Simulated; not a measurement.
**BrGaH4N2: one molecule under many settings**

How do the results and run time of BrGaH4N2 respond when the settings are drawn wide?

Computed with an electronic-structure code, Gaussian basis. Level: the settings change from run to run.

## (1) The geometry

The structure was relaxed beforehand with PBE0-D4 in a triple-zeta def2 set.

SMILES `[NH2][Ga]([NH2])[Br]`, 8 atoms, charge 0, spin multiplicity 1.

Atoms are counted from 1 here; the program's logs count them from 0.

Bond lengths: N1–Ga2 1.809 Å, N1–H5 1.006 Å, N1–H6 1.006 Å, Ga2–N3 1.808 Å, Ga2–Br4 2.290 Å, N3–H7 1.006 Å, N3–H8 1.006 Å. Angles: Ga2–N1–H5 121.7°, Ga2–N1–H6 119.7°, H5–N1–H6 111.7°, N1–Ga2–N3 125.2°, N1–Ga2–Br4 117.4°, N3–Ga2–Br4 117.4°, Ga2–N3–H7 121.7°, Ga2–N3–H8 119.8°, H7–N3–H8 111.7°.

Coordinates:

```xyz
8
charge 0, multiplicity 1
N    -1.06088    0.68768   -1.06082
Ga   -0.26134   -0.26731    0.25046
N     1.50556   -0.23291    0.63455
Br   -1.59105   -1.62731    1.52489
H    -0.61240    1.48216   -1.48534
H    -2.06313    0.77512   -1.07455
H     2.18232    0.12357   -0.01926
H     1.90093   -0.94100    1.23006
```

## (2) r2SCAN0/aug-pcseg-2

This run has charge -1, multiplicity 2, coordinates scaled by 0.96, density fitting with cc-pVTZ-jkfit, a point charge of -1.00 e beside it.

Input file in.yaml:

```yaml
crystal:
  periodic: [false, false, false]
  atoms:
    - {symbol: N, position_ang: [-1.018442, 0.660172, -1.018384]}
    - {symbol: Ga, position_ang: [-0.250888, -0.256615, 0.240443]}
    - {symbol: N, position_ang: [1.445341, -0.223590, 0.609166]}
    - {symbol: Br, position_ang: [-1.527408, -1.562221, 1.463899]}
    - {symbol: H, position_ang: [-0.587908, 1.422872, -1.425926]}
    - {symbol: H, position_ang: [-1.980608, 0.744115, -1.031564]}
    - {symbol: H, position_ang: [2.095025, 0.118631, -0.018491]}
    - {symbol: H, position_ang: [1.824888, -0.903364, 1.180857]}
basis:
  gaussian: {orbitals: aug-pcseg-2, fitting: {mean_field: cc-pVTZ-jkfit}, point_charges: [{charge: -1.00, position_ang: [5.451, 0.280, -0.009]}]}
total_charge: -1
magnetization: {spin_polarized: true, initial_magnetization: 1}
hamiltonian: {xc: {name: r2SCAN0}}
output: {forces: true}
```

Launch:

```
$ dft run in.yaml --threads 4 --pin off --events-out ev --progress --plain --max-ram 10444MiB
```

The program printed (excerpt; [...] marks lines left out):

```text
Functional definition: r2SCAN0
  name "r2SCAN0"
  cite "Bursch, Neugebauer, Ehlert & Grimme, J. Chem. Phys. 156, 134105 (2022) doi:10.1063/5.0086040"
  cite "Furness, Kaplan, Ning, Perdew & Sun, J. Phys. Chem. Lett. 11, 8208 (2020) doi:10.1021/acs.jpclett.0c02405"
  cite "Furness, Kaplan, Ning, Perdew & Sun, J. Phys. Chem. Lett. 11, 9248 (2020) doi:10.1021/acs.jpclett.0c03077"
  parent r2scan
[...]
692 factors; integrals over basis functions are off by at most 7.8e-1 eV
[...]
mean field -125470.65110015 eV, -4610.9613808686 hartree, gradient 1.3e-5 eV, S^2 0.750017; 7 other end points of the search recorded, 0 dependent functions left out
[...]
reference -125470.65124751 eV, -4610.9613862839 hartree; 43, 42 occupied and 259, 260 virtual orbitals, 692 factors
Total energy: -125470.65124751 eV, -4610.9613862839 hartree
Atom 0 at    -1.018442     0.660172    -1.018384 Å, force     0.086001    -0.489397    -0.426685 eV/Å
Atom 1 at    -0.250888    -0.256615     0.240443 Å, force     0.106665    -0.003053     0.087260 eV/Å
Atom 2 at     1.445341    -0.223590     0.609166 Å, force    -0.503706     0.387433     0.417453 eV/Å
Atom 3 at    -1.527408    -1.562221     1.463899 Å, force    -0.985516    -1.013617     0.934468 eV/Å
Atom 4 at    -0.587908     1.422872    -1.425926 Å, force     0.805795     1.372858    -0.852586 eV/Å
Atom 5 at    -1.980608     0.744115    -1.031564 Å, force    -1.931479     0.186919    -0.158667 eV/Å
Atom 6 at     2.095025     0.118631    -0.018491 Å, force     1.574328     0.737944    -1.055060 eV/Å
Atom 7 at     1.824888    -0.903364     1.180857 Å, force     0.898311    -1.159156     1.068391 eV/Å
Dipole moment:     4.590152    -1.302701     1.600388 e Å
```

Run time: 53 s. Hardware: 4 threads of Arm Neoverse V1, shared host; peak memory 1.1 GiB.

Largest force 2.034 eV/Å, ⟨S²⟩ 0.750.

## (3) PBE0/def2-TZVPD

Set apart from the defaults: charge +1, multiplicity 2, coordinates scaled by 1.25, D3(BJ) dispersion.

Input file in.yaml:

```yaml
crystal:
  periodic: [false, false, false]
  atoms:
    - {symbol: N, position_ang: [-1.326096, 0.859599, -1.326020]}
    - {symbol: Ga, position_ang: [-0.326677, -0.334135, 0.313077]}
    - {symbol: N, position_ang: [1.881954, -0.291133, 0.793185]}
    - {symbol: Br, position_ang: [-1.988813, -2.034141, 1.906118]}
    - {symbol: H, position_ang: [-0.765505, 1.852698, -1.856675]}
    - {symbol: H, position_ang: [-2.578917, 0.968899, -1.343183]}
    - {symbol: H, position_ang: [2.727897, 0.154467, -0.024076]}
    - {symbol: H, position_ang: [2.376157, -1.176255, 1.537574]}
basis:
  gaussian: {orbitals: def2-TZVPD}
total_charge: 1
magnetization: {spin_polarized: true, initial_magnetization: 1}
hamiltonian: {xc: {name: PBE0}, dispersion: d3bj}
output: {forces: true}
```

The command is unchanged.

The program printed (excerpt; [...] marks lines left out):

```text
Functional definition: PBE0
  name "PBE0"
  cite "Adamo & Barone, J. Chem. Phys. 110, 6158 (1999) doi:10.1063/1.478522"
  cite "Perdew, Burke & Ernzerhof, Phys. Rev. Lett. 77, 3865 (1996) doi:10.1103/PhysRevLett.77.3865"
  parent pbe
[...]
1458 factors; their error is unknown
[...]
mean field -125439.58365162 eV, -4609.8196731934 hartree, gradient 6.5e-6 eV, S^2 1.330652; 14 other end points of the search recorded, 0 dependent functions left out
[...]
reference -125439.58369534 eV, -4609.8196748003 hartree; 42, 41 occupied and 179, 180 virtual orbitals, 1458 factors
Total energy: -125439.70997740 eV, -4609.8243155803 hartree
Atom 0 at    -1.326096     0.859599    -1.326020 Å, force    -1.627330     2.769126    -1.643358 eV/Å
Atom 1 at    -0.326677    -0.334135     0.313077 Å, force    -0.754005    -0.769010     0.720929 eV/Å
Atom 2 at     1.881954    -0.291133     0.793185 Å, force     3.503720    -0.851081    -0.153660 eV/Å
Atom 3 at    -1.988813    -2.034141     1.906118 Å, force     1.334309     1.364512    -1.278713 eV/Å
Atom 4 at    -0.765505     1.852698    -1.856675 Å, force    -2.544920    -3.585491     2.232003 eV/Å
Atom 5 at    -2.578917     0.968899    -1.343183 Å, force     4.905289     0.015590     0.221473 eV/Å
Atom 6 at     2.727897     0.154467    -0.024076 Å, force    -3.088727    -2.176946     3.167453 eV/Å
Atom 7 at     2.376157    -1.176255     1.537574 Å, force    -1.728335     3.233299    -3.266127 eV/Å
Dipole moment:     1.216934     1.244050    -1.165608 e Å
```

Run time: 92 s. Hardware: 4 threads of Arm Neoverse V1, shared host; peak memory 1.4 GiB.

Largest force 4.931 eV/Å, ⟨S²⟩ 1.331. The spin excess of 0.58 shows a contaminated determinant.

## (4) HSE06/def2-TZVPP

Options: D4 dispersion, high accuracy.

Input file in.yaml:

```yaml
crystal:
  periodic: [false, false, false]
  atoms:
    - {symbol: N, position_ang: [-1.060877, 0.687679, -1.060816]}
    - {symbol: Ga, position_ang: [-0.261342, -0.267308, 0.250462]}
    - {symbol: N, position_ang: [1.505564, -0.232907, 0.634548]}
    - {symbol: Br, position_ang: [-1.591050, -1.627313, 1.524894]}
    - {symbol: H, position_ang: [-0.612404, 1.482159, -1.485340]}
    - {symbol: H, position_ang: [-2.063134, 0.775120, -1.074546]}
    - {symbol: H, position_ang: [2.182317, 0.123574, -0.019261]}
    - {symbol: H, position_ang: [1.900926, -0.941004, 1.230059]}
basis:
  gaussian: {orbitals: def2-TZVPP}
hamiltonian: {xc: {name: HSE06}, dispersion: d4}
accuracy: high
output: {forces: true}
```

Launched as before.

The program printed (excerpt; [...] marks lines left out):

```text
Functional definition: HSE06
  name "HSE06"
  cite "Heyd, Scuseria & Ernzerhof, J. Chem. Phys. 118, 8207 (2003) doi:10.1063/1.1564060"
  cite "Krukau, Vydrov, Izmaylov & Scuseria, J. Chem. Phys. 125, 224106 (2006) doi:10.1063/1.2404663"
  cite "Heyd & Scuseria, J. Chem. Phys. 120, 7274 (2004) doi:10.1063/1.1668634"
  cite "Ernzerhof & Perdew, J. Chem. Phys. 109, 3313 (1998) doi:10.1063/1.476928"
  cite "Perdew, Burke & Ernzerhof, Phys. Rev. Lett. 77, 3865 (1996) doi:10.1103/PhysRevLett.77.3865"
  parent pbe
[...]
  # The whole range is PBE's own exchange, as in plane waves. The composition of these papers is wPBEh.
[...]
3545 factors; integrals over basis functions are off by at most 5.6e-8 eV
114 factors; integrals over basis functions are off by at most 1.2e-9 eV
[...]
reference -125455.34582697 eV, -4610.3989224537 hartree; 42, 42 occupied and 172, 172 virtual orbitals, 3545 factors
Total energy: -125455.48982772 eV, -4610.4042143835 hartree
Atom 0 at    -1.060877     0.687679    -1.060816 Å, force    -0.006366     0.005233    -0.003411 eV/Å
Atom 1 at    -0.261342    -0.267308     0.250462 Å, force     0.001967     0.002068    -0.001962 eV/Å
Atom 2 at     1.505564    -0.232907     0.634548 Å, force     0.007883    -0.003607     0.002013 eV/Å
Atom 3 at    -1.591050    -1.627313     1.524894 Å, force    -0.008792    -0.009002     0.008434 eV/Å
Atom 4 at    -0.612404     1.482159    -1.485340 Å, force    -0.026138    -0.012047     0.005100 eV/Å
Atom 5 at    -2.063134     0.775120    -1.074546 Å, force     0.025432     0.014765    -0.011063 eV/Å
Atom 6 at     2.182317     0.123574    -0.019261 Å, force    -0.003070    -0.017859     0.022867 eV/Å
Atom 7 at     1.900926    -0.941004     1.230059 Å, force     0.009084     0.020449    -0.021978 eV/Å
Dipole moment:     0.316663     0.323910    -0.303422 e Å
```

Wall time 17 s (4 threads of Arm Neoverse V1, shared host); peak memory 1.3 GiB.

Largest force 0.031 eV/Å, dipole 2.62 D.

## (5) B2PLYP/x2c-TZVPPall

Set apart from the defaults: charge +1, multiplicity 2, atoms shaken by 0.08 Å.

Input file in.yaml:

```yaml
crystal:
  periodic: [false, false, false]
  atoms:
    - {symbol: N, position_ang: [-1.069884, 0.684153, -1.240707]}
    - {symbol: Ga, position_ang: [-0.200828, -0.329672, 0.233876]}
    - {symbol: N, position_ang: [1.534547, -0.207482, 0.565021]}
    - {symbol: Br, position_ang: [-1.635471, -1.564554, 1.543071]}
    - {symbol: H, position_ang: [-0.658569, 1.489748, -1.570037]}
    - {symbol: H, position_ang: [-1.920894, 0.869219, -1.012872]}
    - {symbol: H, position_ang: [2.081643, 0.122260, 0.028648]}
    - {symbol: H, position_ang: [1.740578, -0.966511, 1.259870]}
basis:
  gaussian: {orbitals: x2c-TZVPPall}
total_charge: 1
magnetization: {spin_polarized: true, initial_magnetization: 1}
hamiltonian: {xc: {name: B2PLYP}}
output: {forces: true}
```

Same command.

The program printed (excerpt; [...] marks lines left out):

```text
Functional definition: B2PLYP
  name "B2PLYP"
  cite "Grimme, J. Chem. Phys. 124, 034108 (2006) doi:10.1063/1.2148954"
  cite "Becke, Phys. Rev. A 38, 3098 (1988) doi:10.1103/PhysRevA.38.3098"
  cite "Lee, Yang & Parr, Phys. Rev. B 37, 785 (1988) doi:10.1103/PhysRevB.37.785"
[...]
1331 factors; integrals over basis functions are off by at most 1.2e-3 eV
[...]
mean field -126824.02596509 eV, -4660.6969898046 hartree, gradient 3.9e-6 eV, S^2 0.756538; 2 other end points of the search recorded, 0 dependent functions left out
20 core orbitals not correlated: weight in the atoms' cores, before any rotation towards them, 1.000 or more for the frozen orbitals, at most 0.000 for the correlated occupied ones
reference -126824.02611395 eV, -4660.6969952753 hartree; 22, 21 occupied and 172, 173 virtual orbitals, 1331 factors
second order -29.13997340 eV of doubles, -0.00000000 eV of singles
[...]
Total energy: -126831.89390677 eV, -4660.9861313284 hartree
Relativity: scalar
Atom 0 at    -1.069884     0.684153    -1.240707 Å, force     5.910832    -2.953200     0.809873 eV/Å
Atom 1 at    -0.200828    -0.329672     0.233876 Å, force    -0.668785    -1.231986     0.608222 eV/Å
Atom 2 at     1.534547    -0.207482     0.565021 Å, force   -10.106536    -6.671187     9.714671 eV/Å
Atom 3 at    -1.635471    -1.564554     1.543071 Å, force     0.476165     0.742577    -0.786576 eV/Å
Atom 4 at    -0.658569     1.489748    -1.570037 Å, force     1.440904     2.225269    -1.674248 eV/Å
Atom 5 at    -1.920894     0.869219    -1.012872 Å, force    -7.622841     1.168101     1.137888 eV/Å
Atom 6 at     2.081643     0.122260     0.028648 Å, force     9.919415     5.210954    -8.650319 eV/Å
Atom 7 at     1.740578    -0.966511     1.259870 Å, force     0.650846     1.509472    -1.159511 eV/Å
Dipole moment:     0.299606     1.029249    -1.132948 e Å
```

Run time: 41 s. Hardware: 4 threads of Arm Neoverse V1, shared host; peak memory 1.2 GiB.

Largest force 15.525 eV/Å, ⟨S²⟩ 0.757.

(Continued in part 2 of 2.)
